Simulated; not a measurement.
**CH3BN2O: reading failed and doubtful runs**

Aim: try 3 inputs for CH3BN2O as typed, read how each ends, and find what has to change.

Method: the settings change from run to run; program: unnamed code, Gaussian basis.

## 1. The molecule

An earlier PBE0-D4 in a triple-zeta def2 set relaxation fixed the geometry.

SMILES `N#CB(N)O`, 8 atoms, charge 0, spin multiplicity 1.

Atoms are counted from 1 here; the program's logs count them from 0.

Bond lengths: N1–C2 1.151 Å, C2–B3 1.560 Å, B3–N4 1.391 Å, B3–O5 1.362 Å, N4–H6 1.003 Å, N4–H7 1.006 Å, O5–H8 0.959 Å. Angles: N1–C2–B3 178.4°, C2–B3–N4 119.0°, C2–B3–O5 120.2°, N4–B3–O5 120.8°, B3–N4–H6 123.0°, B3–N4–H7 122.0°, H6–N4–H7 115.0°, B3–O5–H8 114.0°.

## 2. Try 1

Contents of in.yaml:

```yaml
crystal:
  periodic: [false, false, false]
  atoms:
    - {symbol: N, position_ang: [1.543987, -1.650125, 1.312472]}
    - {symbol: C, position_ang: [0.830176, -0.971610, 0.716901]}
    - {symbol: B, position_ang: [0.401251, 1.573303, -0.230786]}
    - {symbol: N, position_ang: [0.101251, 1.273303, -0.230786]}
    - {symbol: O, position_ang: [-1.266610, -0.641758, -0.668991]}
    - {symbol: H, position_ang: [0.904239, 1.717379, 0.175177]}
    - {symbol: H, position_ang: [-0.507513, 1.885735, -0.746138]}
    - {symbol: H, position_ang: [-1.351761, -1.584205, -0.516159]}
basis:
  gaussian: {orbitals: cc-pVDZ, nuclear_model: gaussian}
hamiltonian: {xc: {name: wB97X-V}}
output: {forces: true}
```

The run is started by

```
> dft run in.yaml --threads 2 --pin off --events-out ev --progress --plain --max-ram 4352MiB
```

Output (excerpt; [...] marks lines left out):

```text
Functional definition: wB97X-V
  name "wB97X-V"
  cite "Mardirossian & Head-Gordon, Phys. Chem. Chem. Phys. 16, 9904 (2014) doi:10.1039/C3CP54374A"
  cite "Becke, J. Chem. Phys. 107, 8554 (1997) doi:10.1063/1.475007"
  cite "Vydrov & Van Voorhis, J. Chem. Phys. 133, 244103 (2010) doi:10.1063/1.3521275"
[...]
      + integral(e_c_pw_opposite_spin*poly(b97_u_opposite, cos0, cos1)) + vv10(b, c)
797 factors; integrals over basis functions are off by at most 1.3e-3 eV
230 factors; integrals over basis functions are off by at most 5.4e-6 eV
[...]
mean field -6566.19604850 eV, -241.3032540549 hartree, gradient 3.7e-5 eV, S^2 0.000000; 0 other end points of the search recorded, 0 dependent functions left out
[...]
reference -6566.19604703 eV, -241.3032540008 hartree; 18, 18 occupied and 67, 67 virtual orbitals, 797 factors
Total energy: -6566.19604703 eV, -241.3032540008 hartree
Atom 0 at     1.543987    -1.650125     1.312472 Å, force     1.674411    -1.842986     1.457977 eV/Å
Atom 1 at     0.830176    -0.971610     0.716901 Å, force    -1.758629     2.480066    -1.709169 eV/Å
Atom 2 at     0.401251     1.573303    -0.230786 Å, force   702.873353   716.792046   -20.331431 eV/Å
Atom 3 at     0.101251     1.273303    -0.230786 Å, force  -743.541397  -751.681962    -4.802800 eV/Å
Atom 4 at    -1.266610    -0.641758    -0.668991 Å, force     1.402510     3.141403     0.181474 eV/Å
Atom 5 at     0.904239     1.717379     0.175177 Å, force    50.809507    21.905686    33.907222 eV/Å
Atom 6 at    -0.507513     1.885735    -0.746138 Å, force   -11.566500     9.831518    -8.910934 eV/Å
Atom 7 at    -1.351761    -1.584205    -0.516159 Å, force     0.106744    -0.625769     0.207662 eV/Å
Dipole moment:    -0.247923     1.723333    -0.543245 e Å
```

Wall time 6.5 s (2 threads of Arm Neoverse V1, shared host); peak memory 0.36 GiB.

What is wrong: It ended without an error, which proves nothing about the input. One atom was put on top of another. The shortest distance is 0.42 Å (B3–N4), against 0.96 Å in the relaxed molecule. Its energy is no property of the relaxed molecule. Fix: restore the atom's position.

## 3. Try 2

Contents of in.yaml:

```yaml
crystal:
  periodic: [false, false, false]
  atoms:
    - {symbol: N, position_ang: [3.443907, -3.602825, 2.847997]}
    - {symbol: C, position_ang: [1.890638, -2.219789, 1.521556]}
    - {symbol: B, position_ang: [-0.347295, -0.152590, -0.057265]}
    - {symbol: N, position_ang: [0.124496, 2.854989, -0.436870]}
    - {symbol: O, position_ang: [-2.932731, -1.512029, -1.421197]}
    - {symbol: H, position_ang: [1.997593, 3.718343, 0.309469]}
    - {symbol: H, position_ang: [-1.125491, 4.090175, -1.692634]}
    - {symbol: H, position_ang: [-2.972805, -3.537708, -1.116237]}
basis:
  gaussian: {orbitals: ANO-RCC-VTZP, nuclear_model: gaussian}
hamiltonian: {xc: {name: revPBE0}, dispersion: d3bjatm}
output: {forces: true}
```

Launched as before.

Output (excerpt; [...] marks lines left out):

```text
Functional definition: revPBE0
  name "revPBE0"
  cite "Zhang & Yang, Phys. Rev. Lett. 80, 890 (1998) doi:10.1103/PhysRevLett.80.890"
  cite "Adamo & Barone, J. Chem. Phys. 110, 6158 (1999) doi:10.1063/1.478522"
  cite "Perdew, Burke & Ernzerhof, Phys. Rev. Lett. 77, 3865 (1996) doi:10.1103/PhysRevLett.77.3865"
[...]
1338 factors; their error is unknown
[...]
mean field -6750.87006904 eV, -248.0898991332 hartree, gradient 8.7e-6 eV, S^2 0.000000; 7 other end points of the search recorded, 0 dependent functions left out
[...]
reference -6750.87017031 eV, -248.0899028547 hartree; 18, 18 occupied and 174, 174 virtual orbitals, 1338 factors
Total energy: -6751.05571945 eV, -248.0967216598 hartree
Relativity: scalar
Atom 0 at     3.443907    -3.602825     2.847997 Å, force    -2.795923     2.524911    -2.326066 eV/Å
Atom 1 at     1.890638    -2.219789     1.521556 Å, force     2.603797    -2.370488     2.144515 eV/Å
Atom 2 at    -0.347295    -0.152590    -0.057265 Å, force    -0.510716     0.146833    -0.471389 eV/Å
Atom 3 at     0.124496     2.854989    -0.436870 Å, force     0.336026     1.739829    -0.257646 eV/Å
Atom 4 at    -2.932731    -1.512029    -1.421197 Å, force     0.731094    -2.967322     0.939035 eV/Å
Atom 5 at     1.997593     3.718343     0.309469 Å, force    -2.463563    -0.957592    -1.198156 eV/Å
Atom 6 at    -1.125491     4.090175    -1.692634 Å, force     1.970501    -1.569707     1.651190 eV/Å
Atom 7 at    -2.972805    -3.537708    -1.116237 Å, force     0.128783     3.453537    -0.481484 eV/Å
Dipole moment:     0.568291     0.269642     0.299371 e Å
```

Wall time 64 s (2 threads of Arm Neoverse V1, shared host); peak memory 0.67 GiB.

**Diagnosis.** The run converged, but a converged run isn't a right one. The geometry is stretched to more than twice its size. The shortest distance is 2.05 Å (O5–H8), against 0.96 Å in the relaxed molecule. Its coordinates are also moved off the relaxed structure. Its energy is no property of the relaxed molecule. To mend it, use the relaxed coordinates.

## 4. Try 3

Contents of in.yaml:

```yaml
crystal:
  periodic: [false, false, false]
  atoms:
    - {symbol: N, position_ang: [1.561991, -1.651807, 1.402638]}
    - {symbol: C, position_ang: [0.810941, -0.958219, 0.755284]}
    - {symbol: B, position_ang: [-0.196665, -0.112619, -0.072345]}
    - {symbol: N, position_ang: [0.092779, 1.312781, -0.255033]}
    - {symbol: O, position_ang: [-1.297427, -0.616931, -0.672459]}
    - {symbol: H, position_ang: [0.890437, 1.744158, 0.171021]}
    - {symbol: H, position_ang: [-0.545169, 1.936866, -0.719748]}
    - {symbol: H, position_ang: [-1.317308, -1.636324, -0.535911]}
basis:
  gaussian: {orbitals: def2-TZVP, final_grid: {core_spheres: 1, valence_spheres: 1, degree: 1}}
hamiltonian: {xc: {name: r2SCAN}}
output: {forces: true}
```

Launched as before.

Output (excerpt; [...] marks lines left out):

```text
Functional definition: r2SCAN
  name "r2SCAN"
  cite "Furness, Kaplan, Ning, Perdew & Sun, J. Phys. Chem. Lett. 11, 8208 (2020) doi:10.1021/acs.jpclett.0c02405"
  cite "Furness, Kaplan, Ning, Perdew & Sun, J. Phys. Chem. Lett. 11, 9248 (2020) doi:10.1021/acs.jpclett.0c03077"
  parent r2scan
[...]
942 factors; their error is unknown
[...]
a density is far from that of the atoms, so the factors are made again for it
1720 factors; integrals over basis functions are off by at most 1.8e-4 eV
[...]
mean field -7030.64136424 eV, -258.3713045958 hartree, gradient 4.8e-5 eV, S^2 0.000000; 0 other end points of the search recorded, 0 dependent functions left out
[...]
reference -7030.64138332 eV, -258.3713052973 hartree; 18, 18 occupied and 155, 155 virtual orbitals, 1720 factors
Total energy: -7030.64138332 eV, -258.3713052973 hartree
Atom 0 at     1.561991    -1.651807     1.402638 Å, force   -92.708060    44.021554   -74.977740 eV/Å
Atom 1 at     0.810941    -0.958219     0.755284 Å, force   -50.660463    46.004803   -30.662165 eV/Å
Atom 2 at    -0.196665    -0.112619    -0.072345 Å, force   113.078780   -31.889160    87.567760 eV/Å
Atom 3 at     0.092779     1.312781    -0.255033 Å, force    20.919633   -47.874566   -70.260554 eV/Å
Atom 4 at    -1.297427    -0.616931    -0.672459 Å, force    42.101893   -46.073194    48.525100 eV/Å
Atom 5 at     0.890437     1.744158     0.171021 Å, force   -28.954130    -5.400869    23.548532 eV/Å
Atom 6 at    -0.545169     1.936866    -0.719748 Å, force   -12.947694   -11.302991    23.899847 eV/Å
Atom 7 at    -1.317308    -1.636324    -0.535911 Å, force     9.170040    52.514423    -7.640780 eV/Å
Dipole moment:     1.567558     0.007127    -0.281932 e Å
```

Run time: 11 s. Hardware: 2 threads of Arm Neoverse V1, shared host; peak memory 0.36 GiB.

What is wrong: It ended without an error, which proves nothing about the input. The integration grid is far too coarse. Its coordinates are also moved off the relaxed structure. Its energy carries the error of the grid. Cure: drop final_grid and take the default grid.

## 5. How the tries ended

```tsv
try	level	ended	cause	time
1	wB97X-V/cc-pVDZ	converged	one atom was put on top of another	6.5 s
2	revPBE0/ANO-RCC-VTZP	converged	the geometry is stretched to more than twice its size	64 s
3	r2SCAN/def2-TZVP	converged	the integration grid is far too coarse	11 s
```

3 converged. The dangerous case is the input that converges on a wrong geometry, charge, spin, basis or grid: often only a look at the input shows it.
